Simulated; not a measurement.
# F3GeH3OSi: reading failed and doubtful runs

Aim: try 3 inputs for F3GeH3OSi as typed, read how each ends, and find what has to change.

Computed with an electronic-structure code, Gaussian basis. Level: the settings change from run to run.

## Step 1: The relaxed structure

An earlier PBE0-D4 in a triple-zeta def2 set relaxation fixed the geometry.

SMILES `[F][Ge]([F])([F])[O][SiH3]`, 9 atoms, charge 0, spin multiplicity 1.

Atoms are counted from 1 here; the program's logs count them from 0.

Bond lengths: F1–Ge2 1.698 Å, Ge2–F3 1.703 Å, Ge2–F4 1.698 Å, Ge2–O5 1.712 Å, O5–Si6 1.659 Å, Si6–H7 1.483 Å, Si6–H8 1.483 Å, Si6–H9 1.479 Å. Angles: F1–Ge2–F3 108.0°, F1–Ge2–F4 107.5°, F1–Ge2–O5 110.8°, F3–Ge2–F4 108.0°, F3–Ge2–O5 111.5°, F4–Ge2–O5 110.8°, Ge2–O5–Si6 137.6°, O5–Si6–H7 109.7°, O5–Si6–H8 109.7°, O5–Si6–H9 106.2°, H7–Si6–H8 109.8°, H7–Si6–H9 110.7°, H8–Si6–H9 110.7°.

As a file:

```xyz
9
charge 0, multiplicity 1
F     2.71857   -0.75205   -0.07470
Ge    1.12021   -0.84708   -0.63891
F     0.99547    0.12351   -2.03312
F     0.83335   -2.45750   -1.09345
O     0.01693   -0.35001    0.57175
Si   -1.14867    0.81432    0.76308
H    -2.20156    0.64215   -0.26701
H    -0.53722    2.15950    0.63644
H    -1.70849    0.62085    2.11882
```

## Step 2: Input 1

Contents of in.yaml:

```yaml
crystal:
  periodic: [false, false, false]
  atoms:
    - {symbol: F, position_ang: [2.728577, -0.795685, -0.075004]}
    - {symbol: Ge, position_ang: [1.140035, -0.892693, -0.575182]}
    - {symbol: F, position_ang: [0.990593, 0.116363, -2.044362]}
    - {symbol: F, position_ang: [0.831289, -2.432206, -1.092560]}
    - {symbol: O, position_ang: [0.024982, -0.299789, 0.596687]}
    - {symbol: Si, position_ang: [-1.169910, 0.839040, 0.792970]}
    - {symbol: H, position_ang: [-2.189536, 0.614593, -0.251457]}
    - {symbol: H, position_ang: [-0.559466, 2.176776, 0.646758]}
    - {symbol: H, position_ang: [-1.749968, 0.665170, 2.121746]}
basis:
  gaussian: {orbitals: def2-SVPD}
total_charge: 1
magnetization: {spin_polarized: true, initial_magnetization: 1}
hamiltonian: {xc: {name: PBE1PBE}, dispersion: d4}
```

Run with:

```sh
> dft run in.yaml --threads 4 --pin off --events-out ev --progress --plain --max-ram 11315MiB
```

Output:

```text
Error: YAML parse error: error: line 17 column 19: hamiltonian.xc: no functional is named "PBE1PBE"; the names, which are not case-sensitive, are SVWN5, SPW92, PBE, PBE0, PBEsol, revPBE, revPBE0, RPBE, rPW86-PBE, HSE06, wPBEh, LC-wPBE, HISS, HF, BLYP, B3LYP, B3LYP5, BHLYP, CAM-B3LYP, r2SCAN, r2SCANh, r2SCAN0, r2SCAN50, B97, wB97, wB97X, wB97X-V, B97M-V, wB97M-V, B2PLYP, B2GP-PLYP, PBE0-DH, PBE-QIDH
  --> <input>:17:19
   |
15 | total_charge: 1
16 | magnetization: {spin_polarized: true, initial_magnetization: 1}
17 | hamiltonian: {xc: {name: PBE1PBE}, dispersion: d4}
   |                   ^ hamiltonian.xc: no functional is named "PBE1PBE"; the names, which are not case-sensitive, are SVWN5, SPW92, PBE, PBE0, PBEsol, revPBE, revPBE0, RPBE, rPW86-PBE, HSE06, wPBEh, LC-wPBE, HISS, HF, BLYP, B3LYP, B3LYP5, BHLYP, CAM-B3LYP, r2SCAN, r2SCANh, r2SCAN0, r2SCAN50, B97, wB97, wB97X, wB97X-V, B97M-V, wB97M-V, B2PLYP, B2GP-PLYP, PBE0-DH, PBE-QIDH
```

It took 0.05 s on 4 threads of Arm Neoverse V2, shared host.

**Diagnosis.** The program refused the input. The method's name isn't one that the program takes here. It also asks for charge 1 and multiplicity 2, another species or state than the molecule above. Its coordinates are also moved off the relaxed structure (shortest distance 1.46 Å, against 1.48 Å), and have to be restored too. Fix: name a functional that the program knows, and set charge and spin to those of the species named.

## Step 3: Input 2

Contents of in.yaml:

```yaml
crystal:
  periodic: [false, false, false]
  atoms:
    - {symbol: F, position_ang: [2.854503, -0.789651, -0.078435]}
    - {symbol: Ge, position_ang: [1.176222, -0.889436, -0.670859]}
    - {symbol: F, position_ang: [1.045246, 0.129688, -2.134774]}
    - {symbol: F, position_ang: [0.875015, -2.580378, -1.148117]}
    - {symbol: O, position_ang: [0.017775, -0.367510, 0.600342]}
    - {symbol: Si, position_ang: [-1.206098, 0.855041, 0.801230]}
    - {symbol: H, position_ang: [-2.311636, 0.674258, -0.280361]}
    - {symbol: H, position_ang: [-0.564079, 2.267476, 0.668258]}
    - {symbol: H, position_ang: [-1.793918, 0.651896, 2.224760]}
basis:
  gaussian: {orbitals: cc-pVTZ-DK, final_grid: {core_spheres: 1, valence_spheres: 1, degree: 5}}
hamiltonian: {xc: {name: PBE}}
accuracy: high
scf: {lower_state_search: full}
```

Launched as before.

Output:

```text
Functional definition: PBE
  name "PBE"
  cite "Perdew, Burke & Ernzerhof, Phys. Rev. Lett. 77, 3865 (1996) doi:10.1103/PhysRevLett.77.3865"
  parent pbe
  parameter kappa = 0.804
  parameter beta = 0.06672455060314922
  exchange = pbe_x(kappa = kappa, mu = beta*pi^2/3)
  correlation = pbe_c(beta = beta)
4019 factors; integrals over basis functions are off by at most 2.7e-8 eV
mean field evaluation 1: about -75237.0005 eV, gradient 8.6e1 eV
mean field evaluation 2: about -75188.5502 eV, gradient 1.6e2 eV
mean field evaluation 4: about -75198.5760 eV, gradient 1.3e2 eV
mean field evaluation 8: about -75224.3903 eV, gradient 4.4e0 eV
mean field evaluation 16: about -75224.4219 eV, gradient 3.1e-3 eV
mean field -75224.42187280 eV, -2764.4465148810 hartree, gradient 4.6e-8 eV, S^2 0.000000; 0 other end points of the search recorded, 0 dependent functions left out
reference -75224.42187929 eV, -2764.4465151193 hartree; 42, 42 occupied and 197, 197 virtual orbitals, 4019 factors
Total energy: -75224.42187929 eV, -2764.4465151193 hartree
Relativity: scalar
```

It took 11 s on 4 threads of Arm Neoverse V2, shared host; peak memory 1.2 GiB.

Diagnosis: It ended without an error, which proves nothing about the input. The integration grid is far too coarse. Its coordinates are also moved off the relaxed structure (shortest distance 1.55 Å, against 1.48 Å), and have to be restored too. Its energy carries the error of the grid. Cure: drop final_grid and take the default grid.

## Step 4: Input 3

Contents of in.yaml:

```yaml
crystal:
  periodic: [false, false, false]
  atoms:
    - {symbol: F, position_ang: [2.039718, -0.457685, -0.153613]}
    - {symbol: Ge, position_ang: [0.710460, -0.555121, -0.354911]}
    - {symbol: F, position_ang: [0.725907, 0.074011, -1.213134]}
    - {symbol: F, position_ang: [0.468726, -1.485234, -0.637341]}
    - {symbol: O, position_ang: [-0.040591, -0.129679, 0.392661]}
    - {symbol: Si, position_ang: [-0.735126, 0.516137, 0.451974]}
    - {symbol: H, position_ang: [-1.324407, 0.505365, -0.169906]}
    - {symbol: H, position_ang: [-0.454252, 1.497926, 0.349979]}
    - {symbol: H, position_ang: [-1.122669, 0.345034, 1.493374]}
basis:
  gaussian: {orbitals: 6-31G}
hamiltonian: {xc: {name: r2SCAN}}
output: {forces: true}
```

Launched as before.

Output, cut to the lines that bear on the results:

```text
Functional definition: r2SCAN
  name "r2SCAN"
  cite "Furness, Kaplan, Ning, Perdew & Sun, J. Phys. Chem. Lett. 11, 8208 (2020) doi:10.1021/acs.jpclett.0c02405"
  cite "Furness, Kaplan, Ning, Perdew & Sun, J. Phys. Chem. Lett. 11, 9248 (2020) doi:10.1021/acs.jpclett.0c03077"
  parent r2scan
[...]
1045 factors; their error is unknown
[...]
mean field -74460.67828389 eV, -2736.3794556724 hartree, gradient 8.8e-6 eV, S^2 0.000000; 0 other end points of the search recorded, 0 dependent functions left out
[...]
reference -74460.67829694 eV, -2736.3794561522 hartree; 42, 42 occupied and 42, 42 virtual orbitals, 1045 factors
Total energy: -74460.67829694 eV, -2736.3794561522 hartree
Atom 0 at     2.039718    -0.457685    -0.153613 Å, force    45.736989     1.626441    10.772512 eV/Å
Atom 1 at     0.710460    -0.555121    -0.354911 Å, force   102.353371    76.779051   135.837247 eV/Å
Atom 2 at     0.725907     0.074011    -1.213134 Å, force     0.479958   116.209214  -157.552192 eV/Å
Atom 3 at     0.468726    -1.485234    -0.637341 Å, force   -62.518034  -247.381559   -73.122745 eV/Å
Atom 4 at    -0.040591    -0.129679     0.392661 Å, force    78.066730   -95.449943    61.321569 eV/Å
Atom 5 at    -0.735126     0.516137     0.451974 Å, force  -122.378700   123.452419    49.934720 eV/Å
Atom 6 at    -1.324407     0.505365    -0.169906 Å, force   -40.417345    -0.849743   -40.783020 eV/Å
Atom 7 at    -0.454252     1.497926     0.349979 Å, force     7.086747    26.000060    -2.023486 eV/Å
Atom 8 at    -1.122669     0.345034     1.493374 Å, force    -8.409715    -0.385941    15.615395 eV/Å
Dipole moment:    -0.215402    -0.140790     0.041258 e Å
```

Run time: 2.6 s. Hardware: 4 threads of Arm Neoverse V2, shared host.

Diagnosis: The run converged, but a converged run isn't a right one. The geometry is squeezed well below its size. The shortest distance is 0.86 Å (Si6–H7), against 1.48 Å in the relaxed molecule. Its coordinates are also moved off the relaxed structure (shortest distance 0.86 Å, against 1.48 Å), and have to be restored too. Its energy is no property of the relaxed molecule. Cure: use the relaxed coordinates.

## Step 5: How the tries ended

```
input              level      ended                                                    cause    time
    1  PBE1PBE/def2-SVPD    refused  the method's name isn't one that the program takes here  0.05 s
    2     PBE/cc-pVTZ-DK  converged                   the integration grid is far too coarse    11 s
    3       r2SCAN/6-31G  converged             the geometry is squeezed well below its size   2.6 s
```

In words: 1 refused, 2 converged. A refusal costs next to no computing time. The dangerous case is the input that converges on a wrong geometry, charge, spin, basis or grid: often only a look at the input shows it.
